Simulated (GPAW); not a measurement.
# Cu2BrCl (R-3m) in GPAW: equation of state

How stiff is Cu2BrCl in PBE, and what volume does it want? The cell is scaled to several volumes.

Everything below comes from runs of GPAW 26.7.0. Logs are shortened: lines on timing, memory, paths and dates and some standing lists are left out, and cuts for length are marked. The log counts tension as positive stress, the text compression.

## Step 1: The structure

The structure is trigonal, space group R-3m (No. 166). The conventional cell has a = 3.711 Å, b = 3.711 Å, c = 18.143 Å, α = 90.00°, β = 90.00°, γ = 120.00°. Around Br (site symmetry -3m) lie 6 Cu at 2.64 Å. Cu (site symmetry 3m) is surrounded by 3 Cl at 2.61 Å and 3 Br at 2.64 Å. Cl (site symmetry -3m) is surrounded by 6 Cu at 2.61 Å.

The cell comes from a database or a generator and needn't be the stable form of this composition.

## Step 2: Equation of state, PBE

Input file run.py:

```python
from ase import Atoms
from ase.eos import EquationOfState
from ase.io import Trajectory
from ase.units import GPa
from gpaw import GPAW, PW

atoms = Atoms(['Br', 'Cu', 'Cu', 'Cl'],
              cell=[[1.8555099526, 1.0712791706, 6.0475086568],
                    [-1.8555099526, 1.0712791706, 6.0475086568],
                    [0.0, -2.1425583412, 6.0475086568]],
              scaled_positions=[[0.0, 0.0, 0.0],
                                [0.751603, 0.751603, 0.751603],
                                [0.248397, 0.248397, 0.248397],
                                [0.5, 0.5, 0.5]],
              pbc=True)

traj = Trajectory('eos.traj', 'w')
volumes, energies = [], []
for x in [0.94, 0.96, 0.98, 1.0, 1.02, 1.04, 1.06]:
    a = atoms.copy()
    a.set_cell(atoms.cell * x**(1 / 3), scale_atoms=True)
    calc = GPAW(mode=PW(600),
                xc='PBE',
                kpts={'size': (8, 8, 8), 'gamma': True},
                occupations={'name': 'fermi-dirac', 'width': 0.05},
                nbands=34,
                convergence={'density': 1e-05, 'energy': 1e-05},
                maxiter=150,
                txt=f'eos-{x:.2f}.txt')
    a.calc = calc
    energies.append(a.get_potential_energy(force_consistent=True))
    volumes.append(a.get_volume())
    p = -a.get_stress()[:3].mean() / GPa
    calc.write(f'eos-{x:.2f}.gpw')
    traj.write(a)
    print(f'{x:.2f} {volumes[-1]:10.4f} A^3 {energies[-1]:14.6f} eV {p:9.3f} GPa', flush=True)

v0, e0, B = EquationOfState(volumes, energies, eos='birchmurnaghan').fit()
print(f'V0 = {v0:.4f} A^3, E0 = {e0:.6f} eV, B0 = {B / GPa:.2f} GPa')
```

Potentials or basis: GPAW PAW data sets (gpaw-data 1.2.1), pw.

The run is started by

```sh
> OMP_NUM_THREADS=1 python run.py
```

Log:

```text
__  _  _
 | _ |_)|_||  |
 |__||  | ||/\| - 26.7.0

Input parameters:
  mode=PW(ecut=600.0),
  convergence={'density': 1e-05, 'energy': 1e-05},
  kpts=MonkhorstPack(size=(8, 8, 8), gamma=True),
  maxiter=150,
  nbands=34,
  occupations=Occupations(name='fermi-dirac', width=0.05),
  xc=XC(name='PBE')

Diagonalizing LCAO Hamiltonian
Converting LCAO to pw mode

       Cu

       Cl

       Cu

       Br

Atoms  # Å, Bohr magnetons
|   | symbol |         x |        y |         z |    initial magnetic moments |
|---|--------|-----------|----------|-----------|-----------------------------|
| 0 |     Br |  0.000000 | 0.000000 |  0.000000 | ( 0.0000,  0.0000,  0.0000) |
| 1 |     Cu | -0.000000 | 0.000000 | 13.357614 | ( 0.0000,  0.0000,  0.0000) |
| 2 |     Cu |  0.000000 | 0.000000 |  4.414553 | ( 0.0000,  0.0000,  0.0000) |
| 3 |     Cl |  0.000000 | 0.000000 |  8.886083 | ( 0.0000,  0.0000,  0.0000) |

Unit cell  # Å
| periodic |         x |         y |        z |  lengths |    angles |
|----------|-----------|-----------|----------|----------|-----------|
|      yes |  1.817632 |  1.049410 | 5.924055 | 6.284861 | 33.621085 |
|      yes | -1.817632 |  1.049410 | 5.924055 | 6.284861 | 33.621085 |
|      yes |  0.000000 | -2.098820 | 5.924055 | 6.284861 | 33.621085 |

Number of symmetries: 12
Symmetry operations  # r_c * U_cc + t_c -> r_c
|    | kind |            matrix            |
|----|------|------------------------------|
|  0 |  E   |  1, 0, 0,  0, 1, 0,  0, 0, 1 |
|  1 |  σ   |  1, 0, 0,  0, 0, 1,  0, 1, 0 |
|  2 |  σ   |  0, 1, 0,  1, 0, 0,  0, 0, 1 |
|  3 |  C3  |  0, 1, 0,  0, 0, 1,  1, 0, 0 |
|  4 |  C3  |  0, 0, 1,  1, 0, 0,  0, 1, 0 |
|  5 |  σ   |  0, 0, 1,  0, 1, 0,  1, 0, 0 |
|  6 |  C2  |  0, 0,-1,  0,-1, 0, -1, 0, 0 |
|  7 |  S6  |  0, 0,-1, -1, 0, 0,  0,-1, 0 |
|  8 |  S6  |  0,-1, 0,  0, 0,-1, -1, 0, 0 |
|  9 |  C2  |  0,-1, 0, -1, 0, 0,  0, 0,-1 |
| 10 |  C2  | -1, 0, 0,  0, 0,-1,  0,-1, 0 |
| 11 |  i   | -1, 0, 0,  0,-1, 0,  0, 0,-1 |

BZ-sampling:
  Number of BZ points: 512
  Number of IBZ points: 65

  Monkhorst-Pack size: [8, 8, 8]
  Monkhorst-Pack shift: [0.0625, 0.0625, 0.0625]

K-points  # in reciprocal-cell coordinates
|     |                                coordinates |     weight |
|-----|--------------------------------------------|------------|
|   0 | (  0.00000000,   0.00000000,   0.00000000) | 0.00195312 |
|   1 | (  0.12500000,   0.00000000,  -0.12500000) | 0.01171875 |
|   2 | (  0.12500000,   0.00000000,   0.00000000) | 0.01171875 |
|   3 | (  0.12500000,   0.12500000,  -0.12500000) | 0.01171875 |
|   4 | (  0.12500000,   0.12500000,   0.00000000) | 0.01171875 |
|   5 | (  0.12500000,   0.12500000,   0.12500000) | 0.00390625 |
|   6 | (  0.25000000,  -0.12500000,  -0.12500000) | 0.01171875 |
|   7 | (  0.25000000,   0.00000000,  -0.25000000) | 0.01171875 |
|   8 | (  0.25000000,   0.00000000,  -0.12500000) | 0.02343750 |
|   9 | (  0.25000000,   0.00000000,   0.00000000) | 0.01171875 |
| ... |                                            |            |
|  64 | (  0.50000000,   0.50000000,   0.50000000) | 0.00195312 |

Plane wave coefficients: 2297
Cutoff: 600.0 eV

Spin-components: 1 (collinear spins)
Bands:           34
Projectors:      22
Spin-degeneracy: 2
Datatype:        complex128

Parallelization:
  kpt:    1
  domain: 1
  band:   1

Density:
  Valence electrons: 36.0
  Components: 1
  Grid points: [36 36 36]
  Charge: 0.0  # |e|

Potential:
  Grid points: [36 36 36]

species:
  Br:
    name:    Bromine
    Z:       35.0
    valence: 7
    core:    28
    charge:  0.0  # [|e|]
    compensation charges:
      type: gauss
      rc: 0.35  # [Å]
      lmax: 2
    cutoffs:
      filter: 1.98  # [Å]
      core: 2.38  # [Å]
    projectors
    | kind |    occ | energy [eV] | rcut [Å] |
    |------|--------|-------------|----------|
    |   4s |  2.000 |     -20.121 |    1.111 |
    |   4p |  5.000 |      -7.861 |    1.111 |
    |    s |        |       7.091 |    1.111 |
    |    p |        |      19.351 |    1.111 |
    |    d |        |       0.000 |    1.111 |

    Using partial waves for Br as LCAO basis

  Cu:
    name:    Copper
    Z:       29.0
    valence: 11
    core:    18
    charge:  0.0  # [|e|]
    compensation charges:
      type: gauss
      rc: 0.33  # [Å]
      lmax: 2
    cutoffs:
      filter: 2.06  # [Å]
      core: 2.43  # [Å]
    projectors
    | kind |    occ | energy [eV] | rcut [Å] |
    |------|--------|-------------|----------|
    |   4s |  1.000 |      -4.609 |    1.164 |
    |   4p |  0.000 |      -0.698 |    1.164 |
    |   3d | 10.000 |      -5.039 |    1.058 |
    |    s |        |      22.603 |    1.164 |
    |    p |        |      26.513 |    1.164 |
    |    d |        |      22.172 |    1.058 |

    Using partial waves for Cu as LCAO basis

  Cl:
    name:    Chlorine
    Z:       17.0
    valence: 7
    core:    10
    charge:  0.0  # [|e|]
    compensation charges:
      type: gauss
      rc: 0.25  # [Å]
      lmax: 2
    cutoffs:
      filter: 1.40  # [Å]
      core: 1.49  # [Å]
    projectors
    | kind |    occ | energy [eV] | rcut [Å] |
    |------|--------|-------------|----------|
    |   3s |  2.000 |     -20.689 |    0.794 |
    |   3p |  5.000 |      -8.594 |    0.794 |
    |    s |        |       6.523 |    0.794 |
    |    p |        |      18.617 |    0.794 |
    |    d |        |       0.000 |    0.794 |

    Using partial waves for Cl as LCAO basis

Reference energy: -173500.100807  # eV

eigensolver:
  PPCG
  Converge bands: occupied
  niter=2

density mixing:
  MSR1-Mixer
  Pratt-step length: 0.05
  Maximum mixing coefficient: 0.75
  Old densities: 10
  SVD Regularization: 0.005
  Good broyden scale: 1.0
  Trust region scale: 1.0
  Backstep threshold: 4.0
  History deletion threshold: 6.0
  Fourier metric: weight=20.0, sigma=0.015

occupation numbers:
  Fermi-Dirac:
    width: 0.0500  # eV

poisson solver:
  ecut: 4800.0  # eV

xc functional:
  name: PBE with 2 nearest neighbor stencil

convergence criteria:
- Maximum integral of absolute [dens]ity change: 1e-05 electrons / valence electron
- Maximum [total energy] change in last 3 cyles: 1e-05 eV / valence electron
- Maximum integral of absolute [eigenst]ate change: 4e-08 eV^2 / valence electron
maximum number of iterations: 150

SCF iterations
|iter     | |      energy | eigst |  dens |
|---------|-|-------------|-------|-------|
|iter:   1| |  -11.480305 | +0.13 |       |
|iter:   2| |  -11.421872 | -1.84 | -1.47 |
|iter:   3| |  -11.221389 | -1.93 | -1.53 |
|iter:   4| |  -11.209343 | -3.35 | -1.85 |
|iter:   5| |  -11.206934 | -3.90 | -2.08 |
|iter:   6| |  -11.207061 | -4.60 | -2.59 |
|iter:   7| |  -11.207073c| -5.93 | -3.41 |
|iter:   8| |  -11.207075c| -6.56 | -3.79 |
|iter:   9| |  -11.207076c| -7.76c| -4.31 |
|iter:  10| |  -11.207076c| -8.70c| -5.18c|

Converged in 10 steps
Energy contributions relative to reference atoms: (reference = -173500.100807)

Energy contributions:
  Kinetic:          20.796670
  Coulomb:         -18.487658
  Zero:             -0.022159
  External:          0.000000
  Xc:              -13.493666
  Entropy:          -0.000524
  Spinorbit:         0.000000
  ----------------------------
  Free energy:     -11.207338
  Extrapolated:    -11.207076

dipole moment: (0.000000, -0.000000, -70.719981)  # |e|*Ang

Fermi level: 6.865
Eigenvalues  # (at kpt = [0.000, 0.000, 0.000])
| band index |      eig [eV] | occ [0-2] |
|------------|---------------|-----------|
|          0 |       -10.738 |     2.000 |
|        ... |               |           |
|         10 |         4.729 |     2.000 |
|         11 |         4.756 |     2.000 |
|         12 |         4.756 |     2.000 |
|         13 |         5.120 |     2.000 |
|         14 |         5.120 |     2.000 |
|         15 |         5.244 |     2.000 |
[... 8 lines left out ...]
|         24 |        15.690 |     0.000 |
|         25 |        15.718 |     0.000 |
|        ... |               |           |
|         33 |        20.220 |     0.000 |

Gap: 0.355 eV
Transition (v -> c):
  (s=0, k=0, n=17, [0.00, 0.00, 0.00]) -> (s=0, k=60, n=18, [0.50, 0.50, 0.00])
Direct/indirect transitions are different
Direct gap: 0.365 eV
Transition at: (s=0, k=0, n=17, [0.00, 0.00, 0.00])

Stress tensor  # eV/Ang^3
|         x |         y |         z |
|-----------|-----------|-----------|
| -0.037354 | -0.000000 | -0.000000 |
| -0.000000 | -0.037354 |  0.000000 |
| -0.000000 | -0.000000 | -0.036431 |

# Writing to eos-0.94.gpw (mode='')
```

Wall time 29 min (1 thread of Arm Neoverse V1, shared host); peak memory 0.64 GiB.

What came out:

```
Equilibrium volume                        : 18.56 Å³/atom
Bulk modulus at fixed shape and positions : 54 GPa
Pressure derivative of the bulk modulus   : 5.1
```

Energy against volume, from the lowest point:
```tsv
volume (Å³/atom)	energy (meV/atom)
16.950	27.74
17.310	15.88
17.671	7.58
18.032	2.39
18.392	0.00
18.753	0.09
19.113	2.37
```

Caveat: with this Cu data set, volumes or pressures lay over 1.5 % or 2 GPa off other programs in two to four cells of ten; the cell was scaled at fixed shape and fractional positions, which overstates the stiffness of a crystal with free parameters, most of all of layers and chains; the run has no spin polarisation; the program warned that so skewed a cell can give wrong results.
